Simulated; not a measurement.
# In₃Se: a line through an energy map

Aim: follow the energy of In3Se (Pm-3m, No. 221; 4 atoms in the cell) along one coordinate, c/a of the conventional cell, with the other held at volume per atom = 24.41 Å³.

Computed with an electronic-structure code (DFT PBE+D3(BJ), scalar-relativistic, plane waves, PAW, unless a step's input says otherwise).

40 further runs of the same task are left out: 40 set aside as unsound or not needed. Runs told in other sessions of the task aren't counted.

## Step 1: The system as given

The structure is cubic, space group Pm-3m (No. 221). The conventional cell has a = 4.701 Å, b = 4.701 Å, c = 4.701 Å, α = 90.00°, β = 90.00°, γ = 90.00°. In (site symmetry 4/mmm) is surrounded by 8 In at 3.32 Å and 4 Se at 3.32 Å. Se (site symmetry m-3m) is surrounded by 12 In at 3.32 Å.

Structure file:

```
CELL_PARAMETERS angstrom
4.70081 0.00000 0.00000
0.00000 4.70081 0.00000
0.00000 0.00000 4.70081
ATOMIC_POSITIONS crystal
In 0.00000 0.50000 0.50000
In 0.50000 0.00000 0.50000
In 0.50000 0.50000 0.00000
Se 0.00000 0.00000 0.00000
```

It goes back to an entry of the Materials Project, which need not be the stable form.

This cell was relaxed beforehand with the same method: volume 25.97 Å³/atom, gap on the mesh none (metal).

## Step 2: The scan

The energy is mapped over volume and the cell's shape.

First coordinate, volume per atom: 9 values from 23.89 to 28.05 Å³. Second coordinate, c/a of the conventional cell: 9 values from 0.923 to 1.083.

Nothing else is relaxed (symmetry fixes all fractional coordinates). Energies count from the relaxed crystal. Points are written as (first, second).

## Step 3: Point (24.41 Å³, 0.942)

The input, input.yaml:

```yaml
crystal:
  lattice:
    - [4.6981445062, 0.0, 0.0]
    - [0.0, 4.6981445062, 0.0]
    - [0.0, 0.0, 4.423772867]
  atoms:
    - { symbol: In, position: [0.0, 0.5, 0.5] }
    - { symbol: In, position: [0.5, 0.0, 0.5] }
    - { symbol: In, position: [0.5, 0.5, 0.0] }
    - { symbol: Se, position: [0.0, 0.0, 0.0] }
basis:
  ecutwfc: 420
kpoints:
  mp_grid: { grid: [10, 10, 10] }
hamiltonian:
  xc: pbe
  pseudopotentials: { kind: paw, paw: { folder: soft_1 } }
  dispersion: d3bj
scf:
  occupations: { method: gaussian, width: 0.15 }
output:
  forces: true
  stress: true
  eigenvalues: true
```

Command:

```sh
$ dft run input.yaml --threads 2 --pin off --max-ram 4096MiB --backend cpu --events-out ev --progress --plain --runs-dir out
```

The log of the run, cut to the lines that bear on the results:

```text
Warning: RAYON_NUM_THREADS=2 ignored (pool sized by the plan → 2); use --threads N
[...]
Pseudopotentials: kind: paw
Pseudopotential: In, paw, valence charge 13, recommended cutoff 420 eV (normal), <dir>
Pseudopotential: Se, paw, valence charge 16, recommended cutoff 420 eV (normal), <dir>
Functional definition: PBE
[...]
Crystal: 4 atoms, lattice volume = 97.644 Å³
Basis set: ecut = 420 eV, 1895 PW (Γ), exchange–correlation on 64×64×60 points (8 copies of the dense FFT grid, shifted against one another)
Bands: 33, of which v1, the nominal top of the filled ones, is band 28 counted from 1 (27 counted from 0)
Symmetry: 16 space group operations
Space group: P4/mmm (ITA 123), of the structure as read, at distance tolerance 4.6e-5 Å
k-points: 126 of 1000
[...]
SCF iter   1: F=—  HF=-22265.904218 eV  |F-HF|=—  |Δ(HF+E_count)|=         —  Δρ=4.37e-2  dr2=5.12e0  ethr=3.10e-3  ⟨swp⟩=6.9  Hψ=16884  notcnv=0
[...]
SCF iter   9: F=-22264.604223 eV  HF=-22264.604223 eV  |F-HF|=1.15e-8  |Δ(HF+E_count)|=   1.61e-7  Δρ=4.32e-6  dr2=3.47e-8  ethr=1.82e-10  ⟨swp⟩=8.9  Hψ=17574  notcnv=0
[...]
SCF converged after 9 iterations
Free energy (F): -22264.604223 eV
[...]
E sigma→0 (E₀):  -22264.596381 eV
Entropy (-TS):   -0.015685 eV (-3.921 meV/atom)
Fermi energy:    10.649681 eV
[...]
--- Forces (eV/Å), atoms counted from 1 ---
  atom   1  In     0.00000000     0.00000000     0.00000000
  atom   2  In    -0.00000000     0.00000000     0.00000000
  atom   3  In     0.00000000     0.00000000     0.00000000
  atom   4  Se    -0.00000000    -0.00000000     0.00000000
[...]
--- Stress (GPa, compression-positive) ---
        2.814344       0.000000       0.000000
        0.000000       2.814344       0.000000
        0.000000       0.000000       3.000442
  P = ⅓ Tr σ = 2.8764 GPa (28.764 kbar)
--- Band table (eV; the first three rows and the last of 126) ---
[...]
```

Wall time 5.5 s (2 threads of Intel Xeon 6975P-C (Granite Rapids), shared host); peak memory 0.62 GiB.

Energy on the map's scale: 13.6 meV/atom.

## Step 4: A run with other settings

input.yaml, as its differences from that of step 3:

```diff
@@ -20,5 +20,7 @@
   occupations: { method: gaussian, width: 0.15 }
+  max_iter: 75
 output:
   forces: true
+  eigenvalues: true
   stress: true
-  eigenvalues: true
+total_charge: 4
```

Command:

```sh
$ dft run input.yaml --threads 2 --pin off --max-ram 4096MiB --backend cpu --events-out ev --progress --plain --runs-dir out
```

The log of the run, cut to the lines that bear on the results:

```text
Warning: RAYON_NUM_THREADS=2 ignored (pool sized by the plan → 2); use --threads N
[...]
Pseudopotentials: kind: paw
Pseudopotential: In, paw, valence charge 13, recommended cutoff 420 eV (normal), <dir>
Pseudopotential: Se, paw, valence charge 16, recommended cutoff 420 eV (normal), <dir>
Functional definition: PBE
[...]
Crystal: 4 atoms, lattice volume = 97.644 Å³
Basis set: ecut = 420 eV, 1895 PW (Γ), exchange–correlation on 64×64×60 points (8 copies of the dense FFT grid, shifted against one another)
Bands: 31, of which v1, the nominal top of the filled ones, is band 26 counted from 1 (25 counted from 0)
Symmetry: 16 space group operations
Space group: P4/mmm (ITA 123), of the structure as read, at distance tolerance 4.6e-5 Å
k-points: 126 of 1000
[...]
SCF iter   1: F=—  HF=-22315.795762 eV  |F-HF|=—  |Δ(HF+E_count)|=         —  Δρ=1.82e-1  dr2=2.58e1  ethr=3.10e-3  ⟨swp⟩=6.7  Hψ=17233  notcnv=0
[...]
SCF iter  10: F=-22303.071493 eV  HF=-22303.071493 eV  |F-HF|=1.57e-8  |Δ(HF+E_count)|=   5.06e-9  Δρ=5.74e-6  dr2=6.12e-8  ethr=1.96e-10  ⟨swp⟩=8.0  Hψ=17888  notcnv=0
[...]
SCF converged after 10 iterations
Free energy (F): -22303.071493 eV
[...]
E sigma→0 (E₀):  -22303.058322 eV
Entropy (-TS):   -0.026341 eV (-6.585 meV/atom)
Fermi energy:    8.849336 eV
[...]
--- Forces (eV/Å), atoms counted from 1 ---
  atom   1  In     0.00000000     0.00000000     0.00000000
  atom   2  In     0.00000000    -0.00000000     0.00000000
  atom   3  In     0.00000000    -0.00000000     0.00000000
  atom   4  Se    -0.00000000     0.00000000     0.00000000
[...]
--- Stress (GPa, compression-positive) ---
        8.135570       0.000000       0.000000
        0.000000       8.135570       0.000000
        0.000000       0.000000       8.673667
  P = ⅓ Tr σ = 8.3149 GPa (83.149 kbar)
--- Band table (eV; the first three rows and the last of 126) ---
[...]
```

It took 6 s on 2 threads of Intel Xeon 6975P-C (Granite Rapids), shared host; peak memory 0.6 GiB.

## Step 5: Checking the result

This run ends as converged. Convergence says nothing about whether the input makes sense.

Look at the input: total_charge is 4. The typed charge changes the electron count, so this is no longer the system that was meant.

The way back: delete total_charge (the default then holds).

| run | ending | energy change | pressure (GPa) | gap (eV) | force (eV/Å) | cycles | time |
| --- | --- | --- | --- | --- | --- | --- | --- |
| step 3 | converged | - | 2.9 | 0.00 | 0.00 | 9 | 5.5 s |
| altered | converged | not comparable | 8.3 | 0.00 | 0.00 | 10 | 6 s |

Total energies don't compare across a change of charge; the pressure goes from 2.9 to 8.3 GPa. A charged periodic cell is neutralised by a uniform background, so its energy and pressure also depend on the cell's size.

## Step 6: The run at (24.41 Å³, 0.961)

input.yaml, as its differences from that of step 3:

```diff
@@ -2,5 +2,5 @@
   lattice:
-    - [4.6981445062, 0.0, 0.0]
-    - [0.0, 4.6981445062, 0.0]
-    - [0.0, 0.0, 4.423772867]
+    - [4.6668007298, 0.0, 0.0]
+    - [0.0, 4.6668007298, 0.0]
+    - [0.0, 0.0, 4.4833954612]
   atoms:
```

Command:

```sh
$ dft run input.yaml --threads 2 --pin off --max-ram 4096MiB --backend cpu --events-out ev --progress --plain --runs-dir out
```

The log of the run, cut to the lines that bear on the results:

```text
[...]
SCF converged after 9 iterations
Free energy (F): -22264.605087 eV
[...]
E sigma→0 (E₀):  -22264.596671 eV
Entropy (-TS):   -0.016832 eV (-4.208 meV/atom)
Fermi energy:    10.652293 eV
[...]
--- Forces (eV/Å), atoms counted from 1 ---
  atom   1  In     0.00000000     0.00000000     0.00000000
  atom   2  In     0.00000000    -0.00000000     0.00000000
  atom   3  In    -0.00000000     0.00000000     0.00000000
  atom   4  Se     0.00000000    -0.00000000     0.00000000
[...]
--- Stress (GPa, compression-positive) ---
        2.874737       0.000000       0.000000
        0.000000       2.874737       0.000000
        0.000000       0.000000       2.913286
  P = ⅓ Tr σ = 2.8876 GPa (28.876 kbar)
--- Band table (eV; the first three rows and the last of 126) ---
[...]
```

Wall time 5.5 s (2 threads of Intel Xeon 6975P-C (Granite Rapids), shared host); peak memory 0.62 GiB.

Energy on the map's scale: 13.4 meV/atom.

## Step 7: Grid point (24.41 Å³, 0.980)

input.yaml, as its differences from that of step 6:

```diff
@@ -2,5 +2,5 @@
   lattice:
-    - [4.6668007298, 0.0, 0.0]
-    - [0.0, 4.6668007298, 0.0]
-    - [0.0, 0.0, 4.4833954612]
+    - [4.6356462582, 0.0, 0.0]
+    - [0.0, 4.6356462582, 0.0]
+    - [0.0, 0.0, 4.5438604623]
   atoms:
```

Command:

```sh
$ dft run input.yaml --threads 2 --pin off --max-ram 4096MiB --backend cpu --events-out ev --progress --plain --runs-dir out
```

The log of the run, cut to the lines that bear on the results:

```text
[...]
SCF converged after 9 iterations
Free energy (F): -22264.605100 eV
[...]
E sigma→0 (E₀):  -22264.595898 eV
Entropy (-TS):   -0.018402 eV (-4.601 meV/atom)
Fermi energy:    10.653282 eV
[...]
--- Forces (eV/Å), atoms counted from 1 ---
  atom   1  In     0.00000000     0.00000000     0.00000000
  atom   2  In     0.00000000    -0.00000000     0.00000000
  atom   3  In     0.00000000     0.00000000     0.00000000
  atom   4  Se    -0.00000000    -0.00000000     0.00000000
[...]
--- Stress (GPa, compression-positive) ---
        2.893006       0.000000       0.000000
        0.000000       2.893006       0.000000
        0.000000       0.000000       2.872916
  P = ⅓ Tr σ = 2.8863 GPa (28.863 kbar)
--- Band table (eV; the first three rows and the last of 126) ---
[...]
```

Wall time 5.6 s (2 threads of Intel Xeon 6975P-C (Granite Rapids), shared host); peak memory 0.62 GiB.

That is 13.4 meV/atom from the zero.

## Step 8: Point (24.41 Å³, 1.000)

input.yaml, as its differences from that of step 7:

```diff
@@ -2,5 +2,5 @@
   lattice:
-    - [4.6356462582, 0.0, 0.0]
-    - [0.0, 4.6356462582, 0.0]
-    - [0.0, 0.0, 4.5438604623]
+    - [4.6048468132, 0.0, 0.0]
+    - [0.0, 4.6048468132, 0.0]
+    - [0.0, 0.0, 4.6048468132]
   atoms:
```

Command:

```sh
$ dft run input.yaml --threads 2 --pin off --max-ram 4096MiB --backend cpu --events-out ev --progress --plain --runs-dir out
```

The log of the run, cut to the lines that bear on the results:

```text
[...]
SCF converged after 9 iterations
Free energy (F): -22264.604994 eV
[...]
E sigma→0 (E₀):  -22264.595320 eV
Entropy (-TS):   -0.019348 eV (-4.837 meV/atom)
Fermi energy:    10.653523 eV
[...]
--- Forces (eV/Å), atoms counted from 1 ---
  atom   1  In     0.00000000    -0.00000000     0.00000000
  atom   2  In     0.00000000    -0.00000000     0.00000000
  atom   3  In    -0.00000000     0.00000000    -0.00000000
  atom   4  Se    -0.00000000     0.00000000    -0.00000000
[...]
--- Stress (GPa, compression-positive) ---
        2.885152       0.000000       0.000000
        0.000000       2.885152       0.000000
       -0.000000       0.000000       2.885152
  P = ⅓ Tr σ = 2.8852 GPa (28.852 kbar)
--- Band table (eV; the first three rows and the last of 56) ---
[...]
```

It took 2.7 s on 2 threads of Intel Xeon 6975P-C (Granite Rapids), shared host; peak memory 0.5 GiB.

That is 13.4 meV/atom from the zero.

(Part 1 of 2 ends here.)
